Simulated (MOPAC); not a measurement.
# PM6-D3H4 run of C6H12S (cyclopentylmethylsulfide)

We compute a geometry optimisation of C6H12S (cyclopentylmethylsulfide). 

Program for the calculation: MOPAC 23.2.5.

9 further runs of the same task are left out: 2 that didn't finish, 7 set aside as unsound or not needed.

**What was measured.**

From CRC Handbook of Chemistry and Physics, for the gas at 298.15 K: heat of formation -15.5 kcal/mol.

The results are compared with them further down.

### Step 1. Starting point

C6H12S: 19 atoms, total charge 0, spin state singlet. SMILES: `CSC1CCCC1`. All atoms were displaced at random from a relaxed shape. The run starts from this shape.

Some bond lengths: C1–S2 1.837 Å, S2–C3 1.819 Å, C3–C4 1.492 Å, C4–C5 1.553 Å, C5–C6 1.536 Å, C3–C7 1.527 Å, C6–C7 1.555 Å, C1–H8 1.100 Å, C1–H9 1.105 Å, C1–H10 1.069 Å, C3–H11 1.111 Å, C4–H12 1.066 Å, C4–H13 1.117 Å, C5–H14 1.079 Å, C5–H15 1.079 Å, C6–H16 1.114 Å. Some angles: C1–S2–C3 99.2°, S2–C3–C4 111.5°, S2–C3–C7 113.4°, C4–C3–C7 105.5°, C3–C4–C5 103.5°, C4–C5–C6 104.2°, C5–C6–C7 105.7°, C3–C7–C6 106.0°, S2–C1–H8 105.8°, S2–C1–H9 108.4°.

### Step 2. A structure relaxation at PM6-D3H4

run.mop reads:

```
precise gnorm=0.01 bonds disp cycles=300 pm6-d3h4 aux(precision=6) t=10m threads=1
C6H12S
CSC1CCCC1
C      1.316917 +1    -2.261753 +1    -1.528591 +1
S      1.071558 +1    -0.466923 +1    -1.836429 +1
C      0.532561 +1     0.041447 +1    -0.175493 +1
C      0.435448 +1     1.525957 +1    -0.063033 +1
C     -0.463937 +1     1.738099 +1     1.184898 +1
C     -1.495310 +1     0.603281 +1     1.101900 +1
C     -0.848616 +1    -0.488781 +1     0.202586 +1
H      1.766589 +1    -2.664885 +1    -2.447964 +1
H      2.032705 +1    -2.377072 +1    -0.695001 +1
H      0.373149 +1    -2.714314 +1    -1.309155 +1
H      1.292184 +1    -0.334322 +1     0.542416 +1
H      1.362389 +1     2.049420 +1    -0.005761 +1
H     -0.131502 +1     1.912315 +1    -0.944110 +1
H      0.153573 +1     1.619427 +1     2.061170 +1
H     -0.936474 +1     2.707648 +1     1.216212 +1
H     -2.431314 +1     0.981741 +1     0.630257 +1
H     -1.743815 +1     0.205740 +1     2.099556 +1
H     -1.446112 +1    -0.640778 +1    -0.701131 +1
H     -0.823981 +1    -1.449214 +1     0.723786 +1
```

Command:

```bash
$ mopac run.mop
```

run.out:

```text
MOPAC v23.2.5
PM6-D3H4 CALCULATION RESULTS
[...]
 *  GNORM      - EXIT WHEN GRADIENT NORM DROPS BELOW 0.010
[...]
           Empirical Formula: C6 H12 S  =    19 atoms
      MOLECULAR POINT GROUP   :   C1
[...]
 CYCLE:     1 TIME:   0.012 TIME LEFT: 10.00M  GRAD.:    80.901 HEAT: -3.277670
[...]
 CYCLE:    99 TIME:   0.004 TIME LEFT:  9.99M  GRAD.:     0.073 HEAT: -8.396457
[...]
     SCF FIELD WAS ACHIEVED
[...]
                              SUM =         -8.39646 KCAL/MOL = FINAL HEAT OF FORMATION
          TOTAL ENERGY            =      -1073.15910 EV
          ELECTRONIC ENERGY       =      -5259.88250 EV
          CORE-CORE REPULSION     =       4186.72340 EV
          COSMO AREA              =        160.52 SQUARE ANGSTROMS
          COSMO VOLUME            =        159.47 CUBIC ANGSTROMS
          GRADIENT NORM           =          0.07304          =       0.01676 PER ATOM
          IONIZATION POTENTIAL    =          8.491274 EV
          HOMO LUMO ENERGIES (EV) =         -8.491  0.868
          NO. OF FILLED LEVELS    =         21
          MOLECULAR WEIGHT        =        116.2208         POINT GROUP:  C1
[...]
              NET ATOMIC CHARGES AND DIPOLE CONTRIBUTIONS
  ATOM NO.   TYPE          CHARGE      No. of ELECS.   s-Pop       p-Pop       d-Pop
    1          C          -0.485002        4.4850     1.10924     3.37576
    2          S          -0.137252        6.1373     1.93184     4.08332     0.12210
    3          C          -0.068283        4.0683     1.11357     2.95471
    4          C          -0.271180        4.2712     1.09705     3.17413
    5          C          -0.252851        4.2529     1.09478     3.15807
    6          C          -0.250818        4.2508     1.09463     3.15619
    7          C          -0.282976        4.2830     1.09957     3.18340
    8          H           0.180018        0.8200     0.81998
    9          H           0.168818        0.8312     0.83118
   10          H           0.169156        0.8308     0.83084
   11          H           0.135494        0.8645     0.86451
   12          H           0.138988        0.8610     0.86101
[...]
 DIPOLE           X         Y         Z       TOTAL
 POINT-CHG.    -0.399    -0.443     1.351     1.477
 HYBRID        -0.015    -0.391     0.221     0.449
 SUM           -0.415    -0.834     1.571     1.827
[...]
 * JOB ENDED NORMALLY *
[...]
```

Wall time 0.62 s (1 thread of Arm Neoverse V2, shared host).

Steps, from the record of the run:

| step | energy from the first frame kept (eV) | largest force (eV/Å) |
| --- | --- | --- |
| 0 | 0.0000 | 1.6721 |
| 4 | -0.1589 | 0.3400 |
| 8 | -0.1662 | 0.3005 |
| 12 | -0.1774 | 0.2165 |
| 16 | -0.1924 | 0.2091 |
| 20 | -0.2076 | 0.1303 |
| 24 | -0.2155 | 0.0682 |
| 28 | -0.2174 | 0.0320 |
| 32 | -0.2193 | 0.0410 |
| 36 | -0.2200 | 0.0181 |
| 40 | -0.2201 | 0.0136 |
| 44 | -0.2204 | 0.0191 |
| 48 | -0.2211 | 0.0223 |
| 52 | -0.2216 | 0.0227 |
| 56 | -0.2217 | 0.0052 |
| 60 | -0.2217 | 0.0278 |
| 64 | -0.2218 | 0.0084 |
| 68 | -0.2218 | 0.0041 |
| 72 | -0.2218 | 0.0032 |
| 76 | -0.2219 | 0.0095 |
| 80 | -0.2220 | 0.0049 |
| 84 | -0.2220 | 0.0058 |
| 88 | -0.2217 | 0.0510 |
| 92 | -0.2217 | 0.0488 |
| 96 | -0.2220 | 0.0017 |
| 98 | -0.2220 | 0.0017 |

After the run. Some bond lengths: C1–S2 1.812 Å, S2–C3 1.826 Å, C3–C4 1.535 Å, C4–C5 1.544 Å, C5–C6 1.546 Å, C3–C7 1.535 Å, C6–C7 1.546 Å, C1–H8 1.114 Å, C1–H9 1.110 Å, C1–H10 1.110 Å, C3–H11 1.112 Å, C4–H12 1.111 Å, C4–H13 1.116 Å, C5–H14 1.112 Å, C5–H15 1.111 Å, C6–H16 1.112 Å. Some angles: C1–S2–C3 103.4°, S2–C3–C4 107.2°, S2–C3–C7 112.1°, C4–C3–C7 106.4°, C3–C4–C5 105.0°, C4–C5–C6 106.9°, C5–C6–C7 107.3°, C3–C7–C6 105.8°, S2–C1–H8 105.9°, S2–C1–H9 110.5°.

### Step 3. Summary of results

At PM6-D3H4:

| quantity | value |
| --- | --- |
| total energy at the end | -39.43787 Eh |
| dipole moment | 1.83 D |
| HOMO energy | -8.49 eV |
| LUMO energy | 0.87 eV |
| HOMO–LUMO gap | 9.36 eV |
| dispersion energy | -10.85 kJ/mol |
| heat of formation | -8.4 kcal/mol |

In words: At the final geometry: Some bond lengths: C1–S2 1.812 Å, S2–C3 1.826 Å, C3–C4 1.535 Å, C4–C5 1.544 Å, C5–C6 1.546 Å, C3–C7 1.535 Å, C6–C7 1.546 Å, C1–H8 1.114 Å, C1–H9 1.110 Å, C1–H10 1.110 Å, C3–H11 1.112 Å, C4–H12 1.111 Å, C4–H13 1.116 Å, C5–H14 1.112 Å, C5–H15 1.111 Å, C6–H16 1.112 Å. Some angles: C1–S2–C3 103.4°, S2–C3–C4 107.2°, S2–C3–C7 112.1°, C4–C3–C7 106.4°, C3–C4–C5 105.0°, C4–C5–C6 106.9°, C5–C6–C7 107.3°, C3–C7–C6 105.8°, S2–C1–H8 105.9°, S2–C1–H9 110.5°. The optimisation took 98 steps and changed the energy by -0.222 eV. The measured heat of formation at 298 K is -15.5 kcal/mol (CRC Handbook of Chemistry and Physics); the method is off by +7.1 kcal/mol.
